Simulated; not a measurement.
# TlS (Pm-3m): relaxations under a series of pressures, by script

The task is relaxations under a series of pressures, for TlS (Pm-3m).

All numbers are computed with an electronic-structure code, driven from Python. Level of theory: DFT PBEsol, plane waves, PAW.

## (1) Starting point

The structure is cubic, space group Pm-3m (No. 221). The conventional cell has a = 3.596 Å, b = 3.596 Å, c = 3.596 Å, α = 90.00°, β = 90.00°, γ = 90.00°. Tl (site symmetry m-3m) has 8 S at 3.11 Å as nearest neighbours. S (site symmetry m-3m) is surrounded by 8 Tl at 3.11 Å.

The script holds or builds the structure itself.

## (2) The code

Input file compress_tls.py:

```python
from dataclasses import dataclass

import dft as az
from ase import Atoms
import numpy as np
import pandas as pd


@dataclass
class Options:
    functional: str = 'PBEsol'
    ecut: int = 320
    filling: str = 'Fermi-Dirac'
    max_scf: int = 200
    extra_bands: int = 6


opts = Options()

def edges_and_angles(cell):
    cell = np.asarray(cell)
    a, b, c = np.linalg.norm(cell, axis=1)
    cosines = cell[1] @ cell[2] / (b * c), cell[0] @ cell[2] / (a * c), cell[0] @ cell[1] / (a * b)
    return (a, b, c, *np.degrees(np.arccos(cosines)))

atoms = Atoms(
    ['Tl', 'S'],
    scaled_positions=[
        (0.5, 0.5, 0.5),
        (0.0, 0.0, 0.0),
    ],
    cell=[
        (3.595635, 0.0, 0.0),
        (0.0, 3.595635, 0.0),
        (0.0, 0.0, 3.595635),
    ],
    pbc=True,
)
crystal = az.Crystal.from_ase(atoms)

calculation = (
    crystal.calculation()
    .functional(opts.functional)
    .basis(opts.ecut, density_ratio=4)
    .accuracy('low')
    .kpoints(5, center='gamma')
    .occupations(opts.filling)
    .scf(max_iterations=opts.max_scf, extra_bands=opts.extra_bands)
)

rows = []
for pressure in [0, 2, 4, 6, 8]:
    result = calculation.relax(cell=True, pressure=pressure).run(threads=1, pin='off')
    cell = result.lattice.cell_ang
    n_atoms = len(result.lattice.sites)
    volume = abs(np.linalg.det(cell)) / n_atoms
    enthalpy = result.report['free_energy_ev'] / n_atoms + pressure * volume / 160.21766
    rows.append((pressure, volume, enthalpy, *edges_and_angles(cell)))
    print(f'{pressure} GPa done: {volume:.4f} A^3/atom')

table = pd.DataFrame(rows, columns=['P_GPa', 'V_A3_atom', 'H_eV_atom', 'a', 'b', 'c', 'alpha', 'beta', 'gamma'])
print(table.round(4).to_string(index=False))
p, v = np.array([row[0] for row in rows], float), np.array([row[1] for row in rows])
print('mean bulk modulus between rows (GPa):', np.round(-np.diff(p) / np.diff(np.log(v)), 1))
```

## (3) The input behind the calls

The package turns the script's settings into the engine's input (first run):

```yaml
crystal:
  lattice:
    - [3.595635, 0.0, 0.0]
    - [0.0, 3.595635, 0.0]
    - [0.0, 0.0, 3.595635]
  atoms:
    - { symbol: Tl, position: [0.5, 0.5, 0.5] }
    - { symbol: S, position: [0.0, 0.0, 0.0] }
accuracy: low
basis:
  ecutwfc: 320.0
  ecutrho_ratio: 4
kpoints:
  mp_grid:
    grid: [5, 5, 5]
    shift: [0.0, 0.0, 0.0]
hamiltonian:
  xc: pbesol
scf:
  max_iter: 200
  n_extra_bands: 6
  occupations:
    method: fermi_dirac
relax:
  cell:
    p_target: 0.0
```

## (4) Running it

Run with:

```bash
> python compress_tls.py
```

Standard output:

```text
DeckWarning: basis.ecutwfc = 320 eV is below the records' recommended 420 eV, and the density's cutoff is lower with it unless basis.ecutrho_ratio is high enough to keep the records' density cutoff: compare with a run at a higher cutoff
DeckWarning: basis.ecutrho_ratio = 4 (ecutrho = 1280 eV) is below the records' recommended 1680 eV
0 GPa done: 21.9238 A^3/atom
2 GPa done: 21.1948 A^3/atom
4 GPa done: 20.6084 A^3/atom
6 GPa done: 20.1180 A^3/atom
8 GPa done: 19.6828 A^3/atom
 P_GPa  V_A3_atom  H_eV_atom      a      b      c  alpha  beta  gamma
     0    21.9238 -6090.2703 3.5263 3.5263 3.5263   90.0  90.0   90.0
     2    21.1948 -6090.0014 3.4867 3.4867 3.4867   90.0  90.0   90.0
     4    20.6084 -6089.7408 3.4543 3.4543 3.4543   90.0  90.0   90.0
     6    20.1180 -6089.4858 3.4267 3.4267 3.4267   90.0  90.0   90.0
     8    19.6828 -6089.2384 3.4018 3.4018 3.4018   90.0  90.0   90.0
mean bulk modulus between rows (GPa): [59.1 71.3 83.  91.5]
```

(Warnings from the package without file and line.)

Wall time 17 s (1 thread of Arm Neoverse V2, shared host); peak memory 0.39 GiB.

Lines on the test bed's own set-up are left out of the output.

## (5) What each run gave

From the records of these 5 runs:

| run | pressure asked (GPa) | energy from run 1 (meV/atom) | final volume (Å³/atom) | pressure (GPa) | SCF cycles in all | CPU time (s) |
| --- | --- | --- | --- | --- | --- | --- |
| 1 | 0 | 0.00 | 21.92 | -0.05 | 43 | 2.6 |
| 2 | 2 | 4.33 | 21.19 | 1.99 | 55 | 3.3 |
| 3 | 4 | 15.06 | 20.61 | 4.00 | 56 | 3.3 |
| 4 | 6 | 31.12 | 20.12 | 5.97 | 42 | 2.5 |
| 5 | 8 | 49.18 | 19.68 | 8.00 | 65 | 3.4 |

Energies are free energies F = E - TS of the smeared occupations. 

## (6) Path of the relaxation of run 1

Relaxation path:

```csv
step,E - E(step 1) (eV/cell),largest force component (eV/Å),pressure (GPa),volume (Å³)
1,0.0000,0.0000,-2.77,46.49
2,-0.0380,0.0000,0.75,43.65
3,-0.0354,0.0000,-0.05,44.23
4,-0.0356,0.0000,0.00,44.19
5,-0.0242,0.0000,-0.46,44.19
6,-0.0269,0.0000,0.00,43.85
7,-0.0252,0.0000,-0.05,43.85
```

Step 1 is the start. Steps 5, 7 each repeat the geometry before them on a plane-wave basis chosen anew, so the energy can jump there without any move. The cutoff lies under the recommended one, as the log warns, so the cell and pressures carry a basis error.

«Before» is this run's own start.

|  | before | after | change |
| --- | --- | --- | --- |
| a (Å) | 3.596 | 3.526 | -1.9 % |
| b (Å) | 3.596 | 3.526 | -1.9 % |
| c (Å) | 3.596 | 3.526 | -1.9 % |
| volume (Å³/atom) | 23.24 | 21.92 | -5.7 % |
| shortest distance (Å) | 3.114 | 3.054 | -1.9 % |
| space group (0.01 Å) | Pm-3m | Pm-3m | same |

The run keeps the 48 symmetry operations of the start, so it could not have lowered the symmetry.

## (7) How the relaxation of run 5 went

Relaxation path:

```
step  energy from step 1 (eV/cell)  largest force component (eV/Å)  pressure (GPa)  volume (Å³)
   1                        0.0000                          0.0000           -2.77        46.49
   2                        0.0230                          0.0000            7.40        40.01
   3                        0.0363                          0.0000            8.17        39.69
   4                        0.0333                          0.0000            8.00        39.76
   5                        0.0553                          0.0000            7.05        39.76
   6                        0.0710                          0.0000            8.08        39.36
   7                        0.0698                          0.0000            8.01        39.39
   8                        0.0721                          0.0000            7.93        39.39
   9                        0.0731                          0.0000            8.00        39.37
  10                        0.0731                          0.0000            8.00        39.37
```

Step 1 is the start. Steps 5, 8, 10 each repeat the geometry before them on a plane-wave basis chosen anew, so the energy can jump there without any move. The cutoff lies under the recommended one, as the log warns, so the cell and pressures carry a basis error.

«Before» is this run's own start.

|  | before | after | change |
| --- | --- | --- | --- |
| a (Å) | 3.596 | 3.402 | -5.4 % |
| b (Å) | 3.596 | 3.402 | -5.4 % |
| c (Å) | 3.596 | 3.402 | -5.4 % |
| volume (Å³/atom) | 23.24 | 19.68 | -15.3 % |
| shortest distance (Å) | 3.114 | 2.946 | -5.4 % |
| space group (0.01 Å) | Pm-3m | Pm-3m | same |

The run keeps the 48 symmetry operations of the start, so it could not have lowered the symmetry.

Under a set pressure the enthalpy E + pV is minimised, so E itself may rise.

## (8) What came out

| quantity | value |
| --- | --- |
| runs compared | 5 |
| range of energy | 49.18 meV/atom |

**Reading.** Runs 1, 2, 3, 4, 5: each has a cutoff under the recommended one, so what rests on them isn't a property of the system. The volume falls from 21.92 Å³ an atom at 0 GPa to 19.68 at 8 GPa, by 10.2 %. Between 0 and 2 GPa, -V dP/dV is about 59 GPa, a mean over that step. The cutoff lies under the one recommended for these potentials. Under the recommended cutoff a pressure can be off by several GPa, even in sign. At a fixed pressure a relaxation lowers the enthalpy F + PV, while F alone can rise. For a metal this k-point mesh is coarse: on a finer one energies can move by several to tens of meV an atom and pressures by half a GPa or more, differences at one mesh by less. Spin-orbit coupling, which matters for elements this heavy, is left out. This cell is a computed structure, which may not be the phase found in nature. Symmetry holds the cell in this phase, so another phase that may be stable under pressure is not reached.
